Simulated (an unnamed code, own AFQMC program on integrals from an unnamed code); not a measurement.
**ZrC (triplet): AFQMC on the coupled-cluster ladder, def2-TZVP**

Aim: compute ZrC (triplet) with auxiliary-field quantum Monte Carlo on the same integrals as coupled cluster, and set the energies side by side.

Program: unnamed code, Gaussian basis, and an in-house AFQMC program on its integrals; all values are calculated. Level of theory: def2-TZVP, frozen cores. These are calculated values, not measurements.

The runs, in order: PBE (unrestricted); r2SCAN (unrestricted); PBE0 (unrestricted); B3LYP (unrestricted); CCSD(T) on UHF; wB97M-V (unrestricted); B2PLYP (unrestricted); CCSDT(Q) on UHF; Phaseless AFQMC, CISD trial on UHF; Phaseless AFQMC, single-determinant trial on UHF; Free-projection AFQMC, CISD trial on UHF.

## Step 1: The geometry

The geometry is a PBE0/def2-TZVP stationary point (not a proven minimum) of the parent state, kept for this charge and spin. No spin-orbit coupling is included. Elements past krypton take def2 core potentials.

2 atoms, charge 0, spin multiplicity 3.

Atoms are counted from 1 here; the program's logs count them from 0.

Bond lengths: Zr1–C2 1.711 Å.

## Step 2: PBE (unrestricted)

in.yaml reads:

```yaml
crystal:
  periodic: [false, false, false]
  atoms:
    - {symbol: Zr, position_ang: [0.000000, 0.000000, 0.000000]}
    - {symbol: C, position_ang: [0.000000, 0.000000, 1.711236]}
basis:
  gaussian: {orbitals: def2-TZVP}
magnetization: {spin_polarized: true, initial_magnetization: 2}
hamiltonian: {xc: {name: PBE}}
output: {orbitals: {seedname: orbitals}}
```

On the command line:

```
$ dft run in.yaml --threads 1 --pin off --events-out ev --progress --plain --max-ram 5120MiB --backend cpu
```

Output:

```text
Functional definition: PBE
  name "PBE"
  cite "Perdew, Burke & Ernzerhof, Phys. Rev. Lett. 77, 3865 (1996) doi:10.1103/PhysRevLett.77.3865"
  parent pbe
  parameter kappa = 0.804
  parameter beta = 0.06672455060314922
  exchange = pbe_x(kappa = kappa, mu = beta*pi^2/3)
  correlation = pbe_c(beta = beta)
501 factors; their error is unknown
mean field evaluation 1: about -2294.6191 eV, gradient 5.5e1 eV
mean field evaluation 2: about -2143.1890 eV, gradient 1.1e2 eV
mean field evaluation 4: about -2291.8603 eV, gradient 5.8e1 eV
mean field evaluation 8: about -2310.1647 eV, gradient 5.5e-1 eV
mean field evaluation 16: about -2310.1652 eV, gradient 3.1e-4 eV
mean field evaluation 32: about -2309.2630 eV, gradient 3.5e-2 eV
mean field evaluation 64: about -2309.2574 eV, gradient 1.7e-5 eV
mean field evaluation 96: about -2310.1652 eV, gradient 7.3e-6 eV
mean field -2310.16522498 eV, -84.8970061318 hartree, gradient 7.3e-6 eV, S^2 2.004931; 11 other end points of the search recorded, 0 dependent functions left out
reference -2310.16526393 eV, -84.8970075630 hartree; 10, 8 occupied and 61, 63 virtual orbitals, 501 factors
Total energy: -2310.16526393 eV, -84.8970075630 hartree
```

It took 7 s on 1 thread, shared host; peak memory 1.7 GiB.

From the report: ⟨S²⟩ of the determinant 2.005 (pure triplet: 2.00).

## Step 3: r2SCAN (unrestricted)

Changes to in.yaml since step 2:

```diff
@@ -8,3 +8,2 @@
 magnetization: {spin_polarized: true, initial_magnetization: 2}
-hamiltonian: {xc: {name: PBE}}
-output: {orbitals: {seedname: orbitals}}
+hamiltonian: {xc: {name: r2SCAN}}
```

The command is unchanged.

Output:

```text
Functional definition: r2SCAN
  name "r2SCAN"
  cite "Furness, Kaplan, Ning, Perdew & Sun, J. Phys. Chem. Lett. 11, 8208 (2020) doi:10.1021/acs.jpclett.0c02405"
  cite "Furness, Kaplan, Ning, Perdew & Sun, J. Phys. Chem. Lett. 11, 9248 (2020) doi:10.1021/acs.jpclett.0c03077"
  parent r2scan
  parameter k0 = 0.174
  parameter k1 = 0.065
  parameter a1 = 4.9479
  exchange = r2scan_x(k0 = k0, k1 = k1, a1 = a1)
  correlation = r2scan_c
501 factors; their error is unknown
mean field evaluation 1: about -2297.5503 eV, gradient 5.2e1 eV
mean field evaluation 2: about -2171.7899 eV, gradient 1.1e2 eV
mean field evaluation 4: about -2307.6453 eV, gradient 2.5e1 eV
mean field evaluation 8: about -2310.9771 eV, gradient 1.3e-1 eV
mean field evaluation 16: about -2310.9796 eV, gradient 1.5e-2 eV
mean field evaluation 32: about -2310.9796 eV, gradient 9.3e-6 eV
mean field evaluation 64: about -2310.6185 eV, gradient 4.2e0 eV
mean field -2310.97961537 eV, -84.9269344267 hartree, gradient 9.2e-6 eV, S^2 2.009616; 6 other end points of the search recorded, 0 dependent functions left out
reference -2310.97963572 eV, -84.9269351743 hartree; 10, 8 occupied and 61, 63 virtual orbitals, 501 factors
Total energy: -2310.97963572 eV, -84.9269351743 hartree
```

Run time: 13 s. Hardware: 1 thread, shared host; peak memory 1.7 GiB.

From the report: ⟨S²⟩ of the determinant 2.010 (pure triplet: 2.00).

## Step 4: PBE0 (unrestricted)

Changes to in.yaml since step 3:

```diff
@@ -8,2 +8,3 @@
 magnetization: {spin_polarized: true, initial_magnetization: 2}
-hamiltonian: {xc: {name: r2SCAN}}
+hamiltonian: {xc: {name: PBE0}}
+output: {orbitals: {seedname: orbitals}}
```

Launched as before.

Output:

```text
Functional definition: PBE0
  name "PBE0"
  cite "Adamo & Barone, J. Chem. Phys. 110, 6158 (1999) doi:10.1063/1.478522"
  cite "Perdew, Burke & Ernzerhof, Phys. Rev. Lett. 77, 3865 (1996) doi:10.1103/PhysRevLett.77.3865"
  parent pbe
  parameter a = 0.25
  parameter kappa = 0.804
  parameter beta = 0.06672455060314922
  exchange = (1 - a)*pbe_x(kappa = kappa, mu = beta*pi^2/3) + a*exact_x
  correlation = pbe_c(beta = beta)
579 factors; their error is unknown
mean field evaluation 1: about -2296.9087 eV, gradient 5.0e1 eV
mean field evaluation 2: about -2196.9664 eV, gradient 1.2e2 eV
mean field evaluation 4: about -2308.4844 eV, gradient 1.3e1 eV
mean field evaluation 8: about -2309.3741 eV, gradient 8.1e-2 eV
mean field evaluation 16: about -2309.4011 eV, gradient 1.4e-4 eV
mean field -2309.40110339 eV, -84.8689251814 hartree, gradient 7.7e-6 eV, S^2 2.007086; 2 other end points of the search recorded, 0 dependent functions left out
reference -2309.40113205 eV, -84.8689262344 hartree; 10, 8 occupied and 61, 63 virtual orbitals, 579 factors
Total energy: -2309.40113205 eV, -84.8689262344 hartree
```

It took 2 s on 1 thread, shared host; peak memory 1.7 GiB.

From the report: ⟨S²⟩ of the determinant 2.007 (pure triplet: 2.00).

## Step 5: B3LYP (unrestricted)

Changes to in.yaml since step 4:

```diff
@@ -8,3 +8,2 @@
 magnetization: {spin_polarized: true, initial_magnetization: 2}
-hamiltonian: {xc: {name: PBE0}}
-output: {orbitals: {seedname: orbitals}}
+hamiltonian: {xc: {name: B3LYP}}
```

The command is unchanged.

Output:

```text
Functional definition: B3LYP
  name "B3LYP"
  cite "Stephens, Devlin, Chabalowski & Frisch, J. Phys. Chem. 98, 11623 (1994) doi:10.1021/j100096a001"
  cite "Becke, Phys. Rev. A 38, 3098 (1988) doi:10.1103/PhysRevA.38.3098"
  cite "Lee, Yang & Parr, Phys. Rev. B 37, 785 (1988) doi:10.1103/PhysRevB.37.785"
  cite "Vosko, Wilk & Nusair, Can. J. Phys. 58, 1200 (1980) doi:10.1139/p80-159"
  parameter a0 = 0.2
  parameter ax = 0.72
  parameter ac = 0.81
  exchange = (1 - a0 - ax)*slater_x + ax*b88_x + a0*exact_x
  correlation = (1 - ac)*vwn_rpa_c + ac*lyp_c
535 factors; their error is unknown
mean field evaluation 1: about -2297.3860 eV, gradient 5.4e1 eV
mean field evaluation 2: about -2175.6529 eV, gradient 1.2e2 eV
mean field evaluation 4: about -2310.1461 eV, gradient 1.6e1 eV
mean field evaluation 8: about -2311.4722 eV, gradient 1.3e-1 eV
mean field evaluation 16: about -2311.4938 eV, gradient 8.0e-5 eV
mean field -2311.49378639 eV, -84.9458298632 hartree, gradient 1.6e-5 eV, S^2 2.004759; 2 other end points of the search recorded, 0 dependent functions left out
reference -2311.49396551 eV, -84.9458364455 hartree; 10, 8 occupied and 61, 63 virtual orbitals, 535 factors
Total energy: -2311.49396551 eV, -84.9458364455 hartree
```

It took 2 s on 1 thread, shared host; peak memory 1.7 GiB.

From the report: ⟨S²⟩ of the determinant 2.005 (pure triplet: 2.00).

## Step 6: CCSD(T) on UHF

Changes to in.yaml since step 5:

```diff
@@ -8,2 +8,2 @@
 magnetization: {spin_polarized: true, initial_magnetization: 2}
-hamiltonian: {xc: {name: B3LYP}}
+correlation: {method: ccsd_t, electrons: outside_noble_gas, hamiltonian_folder: ham}
```

On the command line:

```
$ dft run in.yaml --threads 1 --pin off --events-out ev --progress --plain --max-ram 15360MiB --backend cuda --devices 0, --max-vram 18GiB
```

Output:

```text
Functional definition: HF
  name "HF"
  cite "Fock, Z. Phys. 61, 126 (1930) doi:10.1007/BF01340294"
  parent pbe
  exchange = exact_x
  correlation = 0
562 factors; integrals over basis functions are off by at most 7.5e-4 eV
mean field evaluation 1: about -2282.9901 eV, gradient 3.7e1 eV
mean field evaluation 2: about -2283.1214 eV, gradient 3.7e1 eV
mean field evaluation 4: about -2290.7625 eV, gradient 3.0e0 eV
mean field evaluation 8: about -2290.9099 eV, gradient 2.4e-1 eV
mean field evaluation 16: about -2290.9145 eV, gradient 2.9e-6 eV
mean field evaluation 32: about -2290.1337 eV, gradient 6.8e-1 eV
mean field evaluation 64: about -2290.8925 eV, gradient 6.4e-1 eV
mean field evaluation 96: about -2290.9145 eV, gradient 9.5e-5 eV
mean field evaluation 128: about -2290.1668 eV, gradient 1.3e-1 eV
mean field evaluation 160: about -2287.2582 eV, gradient 1.4e1 eV
mean field evaluation 192: about -2290.9107 eV, gradient 2.2e-1 eV
mean field evaluation 224: about -2290.8868 eV, gradient 1.8e0 eV
mean field evaluation 256: about -2289.8034 eV, gradient 2.3e-2 eV
mean field evaluation 288: about -2290.0898 eV, gradient 7.4e-1 eV
mean field evaluation 320: about -2287.0429 eV, gradient 2.1e1 eV
mean field evaluation 352: about -2288.3966 eV, gradient 2.2e0 eV
mean field evaluation 384: about -2290.1326 eV, gradient 6.6e-1 eV
mean field evaluation 416: about -2290.1654 eV, gradient 2.0e-1 eV
mean field evaluation 448: about -2285.1977 eV, gradient 1.4e1 eV
mean field evaluation 480: about -2289.7156 eV, gradient 1.1e0 eV
mean field evaluation 512: about -2290.1196 eV, gradient 1.4e0 eV
mean field evaluation 544: about -2290.1583 eV, gradient 4.4e-2 eV
mean field evaluation 576: about -2290.1670 eV, gradient 7.8e-2 eV
mean field evaluation 608: about -2289.6970 eV, gradient 6.4e-1 eV
mean field evaluation 640: about -2289.9287 eV, gradient 2.6e-1 eV
mean field evaluation 672: about -2289.7873 eV, gradient 1.3e0 eV
mean field evaluation 704: about -2289.7906 eV, gradient 8.6e-1 eV
mean field evaluation 736: about -2288.5963 eV, gradient 7.0e-2 eV
mean field evaluation 768: about -2289.1840 eV, gradient 1.1e0 eV
mean field evaluation 800: about -2288.4057 eV, gradient 1.6e-3 eV
mean field evaluation 832: about -2288.1897 eV, gradient 9.4e-1 eV
mean field evaluation 864: about -2288.9406 eV, gradient 3.5e-1 eV
mean field evaluation 896: about -2287.9346 eV, gradient 4.9e-1 eV
mean field evaluation 928: about -2287.4999 eV, gradient 1.4e0 eV
mean field evaluation 960: about -2287.7712 eV, gradient 4.5e-1 eV
mean field evaluation 992: about -2287.7599 eV, gradient 3.3e-3 eV
mean field evaluation 1024: about -2287.5941 eV, gradient 1.8e-3 eV
mean field evaluation 1056: about -2287.5522 eV, gradient 3.1e-1 eV
mean field evaluation 1088: about -2287.8136 eV, gradient 9.0e-1 eV
mean field evaluation 1120: about -2288.1124 eV, gradient 2.4e-1 eV
mean field evaluation 1152: about -2286.7187 eV, gradient 2.2e1 eV
mean field evaluation 1184: about -2289.7028 eV, gradient 1.2e0 eV
mean field evaluation 1216: about -2289.8034 eV, gradient 5.1e-3 eV
mean field evaluation 1248: about -2289.7419 eV, gradient 3.3e-1 eV
mean field evaluation 1280: about -2289.7853 eV, gradient 2.0e-1 eV
mean field evaluation 1312: about -2289.7183 eV, gradient 1.7e0 eV
mean field evaluation 1344: about -2289.7702 eV, gradient 1.3e-1 eV
mean field evaluation 1376: about -2289.7696 eV, gradient 6.2e-1 eV
mean field evaluation 1408: about -2289.7566 eV, gradient 2.3e-2 eV
mean field evaluation 1440: about -2289.7567 eV, gradient 4.2e-3 eV
mean field evaluation 1472: about -2285.9229 eV, gradient 1.7e1 eV
mean field evaluation 1504: about -2286.4805 eV, gradient 8.4e0 eV
mean field evaluation 1536: about -2287.2696 eV, gradient 5.5e0 eV
mean field evaluation 1568: about -2287.8993 eV, gradient 1.0e1 eV
mean field evaluation 1600: about -2289.0083 eV, gradient 8.4e-4 eV
mean field -2290.91451748 eV, -84.1895556799 hartree, gradient 2.9e-6 eV, S^2 2.024864; 40 other end points of the search recorded, 0 dependent functions left out
determinant -2290.91451748 eV, -84.1895556799 hartree, with singles and doubles -2297.14286909 eV, -84.4184433796 hartree
determinant -2290.16752700 eV, -84.1621042859 hartree, with singles and doubles -2296.13634849 eV, -84.3814544298 hartree
determinant -2289.81369156 eV, -84.1491010734 hartree, with singles and doubles -2296.04238474 eV, -84.3780013256 hartree
determinant -2289.80343067 eV, -84.1487239926 hartree, with singles and doubles -2294.84546058 eV, -84.3340151742 hartree
determinant -2289.79217934 eV, -84.1483105140 hartree, with singles and doubles -2294.84192468 eV, -84.3338852321 hartree
determinant -2289.75667297 eV, -84.1470056788 hartree, with singles and doubles -2295.08117372 eV, -84.3426774722 hartree
determinant -2289.59492993 eV, -84.1410617317 hartree, with singles and doubles -2294.85380081 eV, -84.3343216720 hartree
determinant -2289.18120915 eV, -84.1258577734 hartree, with singles and doubles -2295.31627181 eV, -84.3513171679 hartree
determinant -2289.00832064 eV, -84.1195042379 hartree, with singles and doubles -2294.73798156 eV, -84.3300653930 hartree
determinant -2288.95085178 eV, -84.1173922961 hartree, with singles and doubles -2295.10186211 eV, -84.3434377566 hartree
determinant -2288.59681546 eV, -84.1043817016 hartree, with singles and doubles -2293.55036838 eV, -84.2864214139 hartree
determinant -2288.40569913 eV, -84.0973583060 hartree, with singles and doubles -2293.58163176 eV, -84.2875703216 hartree
determinant -2288.29213997 eV, -84.0931850839 hartree, with singles and doubles -2293.51583201 eV, -84.2851522253 hartree
determinant -2288.13065081 eV, -84.0872504666 hartree, with singles and doubles -2294.12538833 eV, -84.3075530073 hartree
determinant -2288.04065672 eV, -84.0839432449 hartree, with singles and doubles -2293.31807676 eV, -84.2778848542 hartree
determinant -2287.96090478 eV, -84.0810124151 hartree, with singles and doubles -2293.20175006 eV, -84.2736099269 hartree
determinant -2287.84945811 eV, -84.0769168256 hartree, with singles and doubles -2292.99329118 eV, -84.2659492041 hartree
determinant -2287.84501742 eV, -84.0767536330 hartree, with singles and doubles -2293.60556419 eV, -84.2884498223 hartree
determinant -2287.76776615 eV, -84.0739147015 hartree, with singles and doubles -2293.18019674 eV, -84.2728178569 hartree
determinant -2287.75987017 eV, -84.0736245295 hartree, with singles and doubles -2292.75681591 eV, -84.2572588984 hartree
determinant -2287.59409065 eV, -84.0675322446 hartree, with singles and doubles -2292.55714260 eV, -84.2499210394 hartree
determinant -2287.56133397 eV, -84.0663284587 hartree, with singles and doubles -2292.73504320 eV, -84.2564587661 hartree
determinant -2287.51328387 eV, -84.0645626499 hartree, with singles and doubles -2292.90854145 eV, -84.2628347091 hartree
determinant -2290.91451748 eV, -84.1895556799 hartree, with singles and doubles -2297.08956558 eV, -84.4164845120 hartree
determinant -2290.16752700 eV, -84.1621042859 hartree, with singles and doubles -2296.10213864 eV, -84.3801972410 hartree
determinant -2289.81369156 eV, -84.1491010734 hartree, with singles and doubles -2295.99052643 eV, -84.3760955679 hartree
determinant -2289.80343067 eV, -84.1487239926 hartree, with singles and doubles -2294.81060662 eV, -84.3327343149 hartree
determinant -2289.79217934 eV, -84.1483105140 hartree, with singles and doubles -2294.80666430 eV, -84.3325894371 hartree
determinant -2289.75667297 eV, -84.1470056788 hartree, with singles and doubles -2295.03855515 eV, -84.3411112686 hartree
determinant -2289.59492993 eV, -84.1410617317 hartree, with singles and doubles -2294.82210902 eV, -84.3331570201 hartree
determinant -2289.18120915 eV, -84.1258577734 hartree, with singles and doubles -2295.26376051 eV, -84.3493874129 hartree
determinant -2289.00832064 eV, -84.1195042379 hartree, with singles and doubles -2294.68705478 eV, -84.3281938683 hartree
determinant -2288.95085178 eV, -84.1173922961 hartree, with singles and doubles -2295.05489782 eV, -84.3417118507 hartree
determinant -2288.59681546 eV, -84.1043817016 hartree, with singles and doubles -2293.51439836 eV, -84.2850995397 hartree
determinant -2288.40569913 eV, -84.0973583060 hartree, with singles and doubles -2293.54428231 eV, -84.2861977549 hartree
determinant -2288.29213997 eV, -84.0931850839 hartree, with singles and doubles -2293.48198438 eV, -84.2839083479 hartree
determinant -2288.13065081 eV, -84.0872504666 hartree, with singles and doubles -2294.09344778 eV, -84.3063792133 hartree
determinant -2288.04065672 eV, -84.0839432449 hartree, with singles and doubles -2293.28146630 eV, -84.2765394446 hartree
determinant -2287.96090478 eV, -84.0810124151 hartree, with singles and doubles -2293.16263909 eV, -84.2721726250 hartree
determinant -2287.84945811 eV, -84.0769168256 hartree, with singles and doubles -2292.96046089 eV, -84.2647427134 hartree
determinant -2287.84501742 eV, -84.0767536330 hartree, with singles and doubles -2293.54859030 eV, -84.2863560703 hartree
determinant -2287.76776615 eV, -84.0739147015 hartree, with singles and doubles -2293.00041767 eV, -84.2662110979 hartree
5 core orbitals not correlated: weight in the atoms' cores, before any rotation towards them, 0.979 or more for the frozen orbitals, at most 0.013 for the correlated occupied ones
reference -2290.91451748 eV, -84.1895556799 hartree; 5, 3 occupied and 61, 63 virtual orbitals, 562 factors
second order -6.21257338 eV of doubles, -0.00000000 eV of singles
cycle   1  -6.17386674 eV  change    1.2e-3 eV  update   1.1e-3
cycle   2  -6.17434418 eV  change   -4.8e-4 eV  update   6.9e-4
cycle   3  -6.17354831 eV  change    8.0e-4 eV  update   2.9e-4
cycle   4  -6.17385784 eV  change   -3.1e-4 eV  update   1.3e-4
cycle   5  -6.17391561 eV  change   -5.8e-5 eV  update   4.7e-5
cycle   6  -6.17396355 eV  change   -4.8e-5 eV  update   2.3e-5
cycle   7  -6.17395479 eV  change    8.8e-6 eV  update   1.2e-5
cycle   8  -6.17394486 eV  change    9.9e-6 eV  update   4.6e-6
cycle   9  -6.17394472 eV  change    1.4e-7 eV  update   1.9e-6
perturbative correction -0.43237835 eV, -0.0158896114 hartree
Total energy: -2297.52084056 eV, -84.4323335749 hartree
```

Run time: 27 s. Hardware: 1 × H100 (card shared with other runs) with 1 thread, shared host; peak host memory 1.7 GiB.

From the report: ⟨S²⟩ of the determinant 2.025 (pure triplet: 2.00); correlation -6.6063 eV; T1 0.033; largest double amplitude 0.04.

This run also writes the integrals to the folder ham.

## Step 7: wB97M-V (unrestricted)

Changes to in.yaml since step 6:

```diff
@@ -8,2 +8,3 @@
 magnetization: {spin_polarized: true, initial_magnetization: 2}
-correlation: {method: ccsd_t, electrons: outside_noble_gas, hamiltonian_folder: ham}
+hamiltonian: {xc: {name: wB97M-V}}
+output: {orbitals: {seedname: orbitals}}
```

On the command line:

```
$ dft run in.yaml --threads 1 --pin off --events-out ev --progress --plain --max-ram 5120MiB --backend cpu
```

Output:

```text
Functional definition: wB97M-V
  name "wB97M-V"
  cite "Mardirossian & Head-Gordon, J. Chem. Phys. 144, 214110 (2016) doi:10.1063/1.4952647"
  cite "Becke, J. Chem. Phys. 107, 8554 (1997) doi:10.1063/1.475007"
  cite "Vydrov & Van Voorhis, J. Chem. Phys. 133, 244103 (2010) doi:10.1063/1.3521275"
  # Of w^i u^j: cxij and so on, Table III.
  parameter omega = 0.3/bohr
  parameter cx = 0.15
  parameter cx01 = 1.007
  parameter cx10 = 0.259
  parameter css00 = 0.443
  parameter css04 = -1.437
  parameter css10 = -4.535
  parameter css20 = -3.390
  parameter css43 = 4.278
  parameter cos00 = 1.000
  parameter cos10 = 1.358
  parameter cos20 = 2.924
  parameter cos21 = -8.812
  parameter cos60 = -1.390
  parameter cos61 = 9.142
  parameter b = 6.0
  parameter c = 0.01
  gx(w, u) = 1 - cx + cx01*u + cx10*w
  gss(w, u) = css00 + css04*u^4 + css10*w + css20*w^2 + css43*w^4*u^3
  gos(w, u) = cos00 + cos10*w + (cos20 + cos21*u)*w^2 + (cos60 + cos61*u)*w^6
  exchange = spin_sum(e_x_unif_sr(omega)*gx(b97_w, b97_u_x)) + cx*exact_x_sr(omega) + exact_x_lr(omega)
  correlation = spin_sum(e_c_pw_mod_same_spin*gss(b97_w, b97_u_same))
      + integral(e_c_pw_mod_opposite_spin*gos(b97_w_opposite, b97_u_opposite)) + vv10(b, c)
532 factors; their error is unknown
135 factors; integrals over basis functions are off by at most 6.2e-5 eV
mean field evaluation 1: about -2297.1499 eV, gradient 4.7e1 eV
mean field evaluation 2: about -2271.7277 eV, gradient 8.0e1 eV
mean field evaluation 4: about -2308.0588 eV, gradient 2.5e0 eV
mean field evaluation 8: about -2308.1175 eV, gradient 1.6e-1 eV
mean field evaluation 16: about -2308.1350 eV, gradient 1.7e-3 eV
mean field evaluation 32: about -2308.0714 eV, gradient 1.4e0 eV
mean field -2308.13496652 eV, -84.8223955096 hartree, gradient 1.5e-5 eV, S^2 2.006192; 2 other end points of the search recorded, 0 dependent functions left out
reference -2308.13500510 eV, -84.8223969273 hartree; 10, 8 occupied and 61, 63 virtual orbitals, 532 factors
Total energy: -2308.13500510 eV, -84.8223969273 hartree
```

Wall time 18 s (1 thread, shared host); peak memory 1.7 GiB.

From the report: ⟨S²⟩ of the determinant 2.006 (pure triplet: 2.00).

(Part 1 of 2 ends here.)

Hardware used for the timed runs behind this: one thread (processor not recorded), plus one NVIDIA H100 GPU for one of the runs. Some GPUs were shared, and the unnamed code was a development build.
